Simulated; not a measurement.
# Re7B3 (P6_3mc): from the first guess to the electronic structure, part 2 of 4

Task: find the zero-pressure cell of Re7B3 (P6_3mc) and describe its electrons.

DFT r²SCAN, scalar-relativistic, plane waves, PAW (the target; the first runs use scalar-relativistic PBE).

## 3. First run at r²SCAN

The input, input.yaml:

```yaml
crystal:
  lattice:
    - [7.5327986742, 0.0, 0.0]
    - [-3.7663993371, 6.5235950134, 0.0]
    - [0.0, 0.0, 4.9242800992]
  atoms:
    - { symbol: Re, position: [0.3333333333, 0.6666666667, 0.0896801497] }
    - { symbol: Re, position: [0.6666666667, 0.3333333333, 0.5896801497] }
    - { symbol: Re, position: [0.7546830872, 0.8773415436, 0.2511956763] }
    - { symbol: Re, position: [0.1226584564, 0.8773415436, 0.2511956763] }
    - { symbol: Re, position: [0.1226584564, 0.2453169128, 0.2511956763] }
    - { symbol: Re, position: [0.2453169128, 0.1226584564, 0.7511956763] }
    - { symbol: Re, position: [0.8773415436, 0.1226584564, 0.7511956763] }
    - { symbol: Re, position: [0.8773415436, 0.7546830872, 0.7511956763] }
    - { symbol: Re, position: [0.9090382861, 0.4545191431, 0.0488912501] }
    - { symbol: Re, position: [0.5454808569, 0.4545191431, 0.0488912501] }
    - { symbol: Re, position: [0.5454808569, 0.0909617139, 0.0488912501] }
    - { symbol: Re, position: [0.0909617139, 0.5454808569, 0.5488912501] }
    - { symbol: Re, position: [0.4545191431, 0.5454808569, 0.5488912501] }
    - { symbol: Re, position: [0.4545191431, 0.9090382861, 0.5488912501] }
    - { symbol: B, position: [0.3804286492, 0.1902143246, 0.3406803538] }
    - { symbol: B, position: [0.8097856754, 0.1902143246, 0.3406803538] }
    - { symbol: B, position: [0.8097856754, 0.6195713508, 0.3406803538] }
    - { symbol: B, position: [0.6195713508, 0.8097856754, 0.8406803538] }
    - { symbol: B, position: [0.1902143246, 0.8097856754, 0.8406803538] }
    - { symbol: B, position: [0.1902143246, 0.3804286492, 0.8406803538] }
basis:
  ecutwfc: 500
  ecutrho_ratio: 4
kpoints:
  mp_grid: { grid: [6, 6, 8] }
hamiltonian:
  xc: r2scan
scf:
  occupations: { method: gaussian, width: 0.05 }
output:
  forces: true
  stress: true
  eigenvalues: true
relax:
  f_tol: 0.02
  max_steps: 40
  cell: { stress_tol: 0.2, fix: [volume] }
```

The run is started by

```console
> dft run input.yaml --threads 4 --pin off --max-ram 10240MiB --backend cpu --events-out ev --progress --plain --runs-dir out
```

The log of the run:

```text
Warning: RAYON_NUM_THREADS=4 ignored (pool sized by the plan → 4); use --threads N
Engine: dft, aarch64-unknown-linux-gnu
Pseudopotentials: kind: paw
Pseudopotential: Re, paw, valence charge 15, recommended cutoff 500 eV (meta_gga), Re.paw
Pseudopotential: B, paw, valence charge 3, recommended cutoff 500 eV (meta_gga), B.paw
Functional definition: r2SCAN
  parameter k0 = 0.174
  parameter k1 = 0.065
  parameter a1 = 4.9479
  exchange = r2scan_x(k0 = k0, k1 = k1, a1 = a1)
  correlation = r2scan_c
Crystal: 20 atoms, lattice volume = 241.984 Å³
Basis set: ecut = 500 eV, 6179 PW (Γ), exchange–correlation on 240×240×144 points (64 copies of the dense FFT grid, shifted against one another)
Bands: 137, of which v1, the nominal top of the filled ones, is band 114 counted from 1 (113 counted from 0)
Symmetry: 12 space group operations
Space group: P63mc (ITA 186), of the structure as read, at distance tolerance 6.2e-5 Å
k-points: 35 of 288 (time reversal used)
Non-local potential: Re, projectors of the file, l = 0: 3, l = 1: 2, l = 2: 2, l = 3: 1
Non-local potential: B, projectors of the file, l = 0: 2, l = 1: 2, l = 2: 1
PAW form: soft (Blöchl's): semilocal exchange-correlation on the pseudo side does not see the compensation charge
PAW frozen core: Re, regenerated for the run's functional (the file was generated under x = pbe(κ = 0.804, μ = 0.2195149727645171), c = pbe(β = 0.06672455060314922))
PAW frozen core: B, regenerated for the run's functional (the file was generated under x = pbe(κ = 0.804, μ = 0.2195149727645171), c = pbe(β = 0.06672455060314922))
PAW one-centre angular grid: Re, 590 points (default); XC on 160 Gauss nodes
PAW one-centre angular grid: B, 302 points (default); XC on 160 Gauss nodes
Initial density: superposition of atomic densities (neutral atoms: chi_scale 0, normalization atom), corrected by the library's trained network
Initial wavefunctions: pseudopotential atomic-orbital guess
Functional: x = r2scan, c = r2scan; τ floored in thin density (d = 2e-4 eV/Å³)
SCF iter   1: F=—  HF=-153275.181752 eV  |F-HF|=—  |Δ(HF+E_count)|=         —  Δρ=1.31e-2  dr2=4.59e-1  dr2_τ=1.77e0  ethr=1.77e-3  ⟨swp⟩=5.7  Hψ=16133  notcnv=0  defer=161
preconditioner: auto → Kerker (q_TF=auto, 2.701 Å⁻¹)  [metal: Δε(μ)=0.019 eV  Ē_g=6.486 eV  σ=0.050 eV  W_gap=0.22  n_scr=70 (ndim 8)  ℏωp=25.7 eV  f_vac=0.000  D(μ)=8.08/eV (n_scr^D=56)]
SCF iter   2: F=—  HF=-153275.468613 eV  |F-HF|=—  |Δ(HF+E_count)|=   2.87e-1  Δρ=7.00e-3  dr2=1.05e-1  dr2_τ=6.70e-3  ethr=2.01e-4  ⟨swp⟩=2.0  Hψ=7819  notcnv=0  defer=546
SCF iter   3: F=—  HF=-153275.474884 eV  |F-HF|=—  |Δ(HF+E_count)|=   6.27e-3  Δρ=1.48e-3  dr2=6.20e-3  dr2_τ=1.56e-3  ethr=4.58e-5  ⟨swp⟩=2.0  Hψ=6538  notcnv=0  defer=546
SCF iter   4: F=—  HF=-153275.475689 eV  |F-HF|=—  |Δ(HF+E_count)|=   8.05e-4  Δρ=6.13e-4  dr2=1.38e-3  dr2_τ=3.57e-4  ethr=2.72e-6  ⟨swp⟩=2.0  Hψ=6017  notcnv=0  defer=546
SCF iter   5: F=—  HF=-153275.475748 eV  |F-HF|=—  |Δ(HF+E_count)|=   5.94e-5  Δρ=1.52e-4  dr2=4.07e-5  dr2_τ=5.80e-6  ethr=6.03e-7  ⟨swp⟩=2.0  Hψ=5830  notcnv=0  defer=546
SCF iter   6: F=—  HF=-153275.476385 eV  |F-HF|=—  |Δ(HF+E_count)|=   6.37e-4  Δρ=2.74e-5  dr2=1.72e-6  dr2_τ=1.11e-7  ethr=1.79e-8  ⟨swp⟩=2.0  Hψ=6361  notcnv=0  defer=546
SCF iter   7: F=—  HF=-153275.476385 eV  |F-HF|=—  |Δ(HF+E_count)|=   2.74e-7  Δρ=6.27e-6  dr2=1.39e-7  dr2_τ=2.90e-8  ethr=7.57e-10  ⟨swp⟩=2.0  Hψ=6290  notcnv=0  defer=546
SCF iter   8: F=—  HF=-153275.476385 eV  |F-HF|=—  |Δ(HF+E_count)|=   2.49e-8  Δρ=4.72e-6  dr2=1.15e-7  dr2_τ=2.49e-8  ethr=4.39e-11  ⟨swp⟩=9.7  Hψ=18937  notcnv=0
SCF iter   9: F=-153275.476385 eV  HF=-153275.476385 eV  |F-HF|=1.75e-10  |Δ(HF+E_count)|=   1.12e-8  Δρ=9.82e-7  dr2=2.41e-9  dr2_τ=3.20e-10  ethr=4.39e-11  ⟨swp⟩=3.5  Hψ=12232  notcnv=0
SCF 1 converged in 9 iterations: F = -153275.476385 eV  dr2 = 2.41e-9
relax step   1: F+E_penalty+E_count = -153275.47638509 eV  Δ(F+E_penalty+E_count) = +0.000e0 eV  max|allowed force component| = 1.462e-1 eV/Å  Δτ_max = 0.0000 Å  P = -5.980 GPa  Ω = 241.984 Å³  fix = [volume]  reactions: volume -5.980 GPa  (9 SCF iters, dr2 threshold 1.00e-7 eV, accepted)
[... 12 lines left out ...]
relax step   2: F+E_penalty+E_count = -153275.48087522 eV  Δ(F+E_penalty+E_count) = -4.490e-3 eV  max|allowed force component| = 2.808e-2 eV/Å  Δτ_max = 0.0165 Å  P = -6.011 GPa  Ω = 241.984 Å³  energy of the carried Pulay correction = -2.885e-17 eV  fix = [volume]  reactions: volume -6.011 GPa  (7 SCF iters, dr2 threshold 1.34e-6 eV, accepted)
[... 10 lines left out ...]
relax step   3: F+E_penalty+E_count = -153275.48105507 eV  Δ(F+E_penalty+E_count) = -1.798e-4 eV  max|allowed force component| = 2.690e-2 eV/Å  Δτ_max = 0.0025 Å  P = -5.975 GPa  Ω = 241.984 Å³  fix = [volume]  reactions: volume -5.975 GPa  (7 SCF iters, dr2 threshold 1.04e-7 eV, accepted)
[... 9 lines left out ...]
relax step   4: F+E_penalty+E_count = -153275.48131096 eV  Δ(F+E_penalty+E_count) = -2.559e-4 eV  max|allowed force component| = 3.238e-3 eV/Å  Δτ_max = 0.0013 Å  P = -5.983 GPa  Ω = 241.984 Å³  energy of the carried Pulay correction = -9.616e-18 eV  fix = [volume]  reactions: volume -5.983 GPa  (6 SCF iters, dr2 threshold 1.27e-7 eV, accepted)
[... 8 lines left out ...]
relax step   5: F+E_penalty+E_count = -153275.48130481 eV  Δ(F+E_penalty+E_count) = +6.158e-6 eV  max|allowed force component| = 3.236e-3 eV/Å  Δτ_max = 0.0000 Å  P = -5.983 GPa  Ω = 241.984 Å³  fix = [volume]  reactions: volume -5.983 GPa  stress off target by 5.19e-3 GPa on what of the cell is left free  SCF on the basis re-selected at this cell (its energy is not comparable with the rows above)  (4 SCF iters)
basis re-selected at this cell: Δ(F+E_penalty+E_count) = +6.158e-6 eV, ΔP = +0.000 GPa vs the last step (what re-selecting the basis moved, of the pressure what is left beyond the Pulay correction that the steps carried, after the strain that the cell walked since its last selection, with what the two solves' SCF thresholds leave and, on support functions, any second-order correction that the steps lacked; it is no measure of the basis error at this ecutwfc). This SCF's stress stands 5.19e-3 GPa from its target on what of the cell is left free (relax.cell.stress_tol is 2.00e-1 GPa) and its largest allowed force component is 3.24e-3 eV/Å (relax.f_tol is 2.00e-2 eV/Å): within both
SCF converged after 4 iterations
Free energy (F): -153275.481305 eV
Harris-Foulkes:  -153275.481305 eV  (|F-HF|=5.82e-11)
Internal energy: -153275.471637 eV  (E = F + TS)
E sigma→0 (E₀):  -153275.476471 eV
Entropy (-TS):   -0.009668 eV (-0.483 meV/atom)
Fermi energy:    22.776378 eV
--- Per-component energies (eV) ---
  E_band       = -1316.471415
  E_kinetic    = 7875.649029
  E_local      = -11578.921023  (includes V_loc(G=0)·N_el)
  E_nonlocal   = 757.152347
  E_hartree    = 4195.331831
  E_xc         = -5607.569995
  E_vxc        = -5021.660424  (∫ρ·V_xc dr)
  E_paw        = -122127.769293  (= ΣΔE_a)
  E_vpaw       = -2000.161874  (= ΣTr[D̂ρ^β])
  E_aug_tail   = -0.000495  (compensation charges beyond the density's cutoff)
  E_vtau       = 260.807199  (kinetic-family band-sum trace: ∫τ·v_τ [+ j·A + Jᵃ·Aᵃ] dr)
  E_ewald      = -26782.641198
  E_core_change = -6.702841  (= ΣΔE_core)
  E_smearing   = -0.009668  (= −TS)
  E_closure    = 0.000000  (closes the sum)
  Σ components = -153275.481305   (vs F -153275.481305, Δ=0.00e0)
--- Forces (eV/Å), atoms counted from 1 ---
  atom   1  Re     0.00000000     0.00000000     0.00098189
  atom   2  Re     0.00000000    -0.00000000     0.00098189
  atom   3  Re     0.00047696     0.00027537     0.00014521
  atom   4  Re    -0.00047696     0.00027537     0.00014521
  atom   5  Re    -0.00000000    -0.00055075     0.00014521
  atom   6  Re    -0.00047696    -0.00027537     0.00014521
  atom   7  Re     0.00047696    -0.00027537     0.00014521
  atom   8  Re    -0.00000000     0.00055075     0.00014521
  atom   9  Re    -0.00280237    -0.00161795    -0.00134889
  atom  10  Re     0.00280237    -0.00161795    -0.00134889
  atom  11  Re     0.00000000     0.00323590    -0.00134889
  atom  12  Re     0.00280237     0.00161795    -0.00134889
  atom  13  Re    -0.00280237     0.00161795    -0.00134889
  atom  14  Re     0.00000000    -0.00323590    -0.00134889
  atom  15  B     -0.00034973    -0.00020191     0.00087320
  atom  16  B      0.00034973    -0.00020191     0.00087320
  atom  17  B     -0.00000000     0.00040383     0.00087320
  atom  18  B      0.00034973     0.00020191     0.00087320
  atom  19  B     -0.00034973     0.00020191     0.00087320
  atom  20  B     -0.00000000    -0.00040383     0.00087320
  max |Σ_I F_I| component: 1.91e-5 eV/Å
--- Stress (GPa, compression-positive) ---
       -5.986011      -0.000000       0.000000
       -0.000000      -5.986011      -0.000000
        0.000000      -0.000000      -5.978233
  P = ⅓ Tr σ = -5.9834 GPa (-59.834 kbar)
--- Band table (eV; the first three rows and the last of 35) ---
  k-point 0: bands = ["-59.6566", "-59.6095", "-59.6095", "-59.5970", "-59.5609", "-59.5609", "-59.4778", "-59.4696", "-59.4551", "-59.4225", "-59.4225", "-59.4210", "-59.4029", "-59.4029", "-21.4029", "-21.2510", "-21.2510", "-21.2473", "-21.2098", "-21.2098", "-21.1891", "-21.1426", "-21.1426", "-21.0643", "-21.0501", "-21.0410", "-20.9998", "-20.9998", "-20.9631", "-20.9631", "-20.8738", "-20.8307", "-20.8307", "-20.8069", "-20.8069", "-20.8040", "-20.7724", "-20.7601", "-20.7601", "-20.6502", "-20.6248", "-20.6248", "-20.6094", "-20.6094", "-20.5832", "-20.5588", "-20.5480", "-20.5480", "-20.5373", "-20.5031", "-20.5031", "-20.4367", "-20.4367", "-20.4249", "-20.3656", "-20.3656", "9.7270", "12.6319", "12.8641", "12.8641", "12.9094", "12.9094", "14.1796", "14.6920", "14.7729", "14.7729", "15.9227", "16.3445", "16.4086", "16.4086", "16.9919", "16.9919", "17.0278", "17.0278", "17.0949", "17.3663", "17.3663", "17.5355", "17.6602", "17.6602", "17.6879", "18.1721", "18.4579", "18.5228", "18.5228", "18.6909", "18.7128", "18.7128", "18.7557", "18.7726", "18.7726", "19.1569", "19.3224", "19.4365", "19.4365", "19.7919", "19.7919", "19.8151", "19.8151", "20.2970", "20.3691", "20.3852", "20.3852", "20.4289", "20.4289", "21.2307", "21.6537", "21.6537", "21.8447", "21.8447", "22.0161", "22.3785", "22.3785", "22.4369", "22.5870", "22.5870", "23.0450", "23.0658", "23.1117", "23.3707", "23.3707", "24.4117", "24.4117", "24.5436", "24.6696", "24.6696", "25.0659", "25.0659", "25.4487", "25.4487", "25.4724", "25.5830", "25.5830", "25.9222", "26.0748", "26.0748", "26.1156"]
[... 3 lines left out ...]
--- Relaxed structure (4 steps of the walk, 4 accepted, 1 SCFs on fresh bases) ---
  F+E_penalty+E_count = -153275.48130481 eV   max|allowed force component| = 3.236e-3 eV/Å   (the final SCF, on the basis selected at the relaxed cell)
  cell:  # Å, volume = 241.9837 Å³
    - [7.538603742190165, -3.414545473971826e-33, -1.5520661245326484e-34]
    - [-3.7693018710950823, 6.528622349801116, 2.288177840989677e-34]
    - [-1.0146040881040952e-34, 1.141429599117107e-34, 4.916699179516655]
  atoms:
    - { symbol: Re, position: [0.3333333333333333, 0.6666666666666667, 0.08608812233127745] }
    - { symbol: Re, position: [0.6666666666666666, 0.3333333333333333, 0.5860881223312774] }
    - { symbol: Re, position: [0.7545338986113147, 0.8772669493056574, 0.25192724383855775] }
    - { symbol: Re, position: [0.12273305069434254, 0.8772669493056574, 0.25192724383855775] }
    - { symbol: Re, position: [0.12273305069434255, 0.2454661013886851, 0.25192724383855775] }
    - { symbol: Re, position: [0.24546610138868505, 0.12273305069434255, 0.7519272438385577] }
    - { symbol: Re, position: [0.8772669493056576, 0.12273305069434255, 0.7519272438385577] }
    - { symbol: Re, position: [0.8772669493056575, 0.7545338986113148, 0.7519272438385577] }
    - { symbol: Re, position: [0.9085417058103524, 0.45427085290517616, 0.049116833691358296] }
    - { symbol: Re, position: [0.5457291470948238, 0.45427085290517616, 0.049116833691358296] }
    - { symbol: Re, position: [0.5457291470948238, 0.09145829418964756, 0.049116833691358296] }
    - { symbol: Re, position: [0.09145829418964754, 0.5457291470948238, 0.5491168336913582] }
    - { symbol: Re, position: [0.4542708529051762, 0.5457291470948238, 0.5491168336913582] }
    - { symbol: Re, position: [0.45427085290517616, 0.9085417058103523, 0.5491168336913582] }
    - { symbol: B, position: [0.37936844342660764, 0.18968422171330376, 0.34092054512632475] }
    - { symbol: B, position: [0.8103157782866963, 0.18968422171330376, 0.34092054512632475] }
    - { symbol: B, position: [0.8103157782866962, 0.6206315565733924, 0.34092054512632475] }
    - { symbol: B, position: [0.6206315565733924, 0.8103157782866963, 0.8409205451263247] }
    - { symbol: B, position: [0.18968422171330382, 0.8103157782866963, 0.8409205451263247] }
    - { symbol: B, position: [0.18968422171330376, 0.3793684434266075, 0.8409205451263247] }
```

It took 5.1 min on 4 threads of Arm Neoverse V2, shared host; peak memory 2.1 GiB.

Step by step:

```csv
step,energy from step 1 (meV/atom),largest force component (eV/Å),pressure (GPa),volume (Å³/atom)
1,0.0,0.146,-5.98,12.099
2,-0.2,0.028,-6.01,12.099
3,-0.2,0.027,-5.97,12.099
4,-0.2,0.003,-5.98,12.099
5,-0.2,0.003,-5.98,12.099
```

Step 1 is the start. Step 5 repeats the geometry before it on a plane-wave basis chosen anew for the final cell, which leaves the energy as it was. The run keeps the 12 symmetry operations that it found, so it can't reach a distortion that breaks them.

In short: volume 12.099 Å³/atom, pressure -5.98 GPa, no gap.

[end of part 2 of 4]
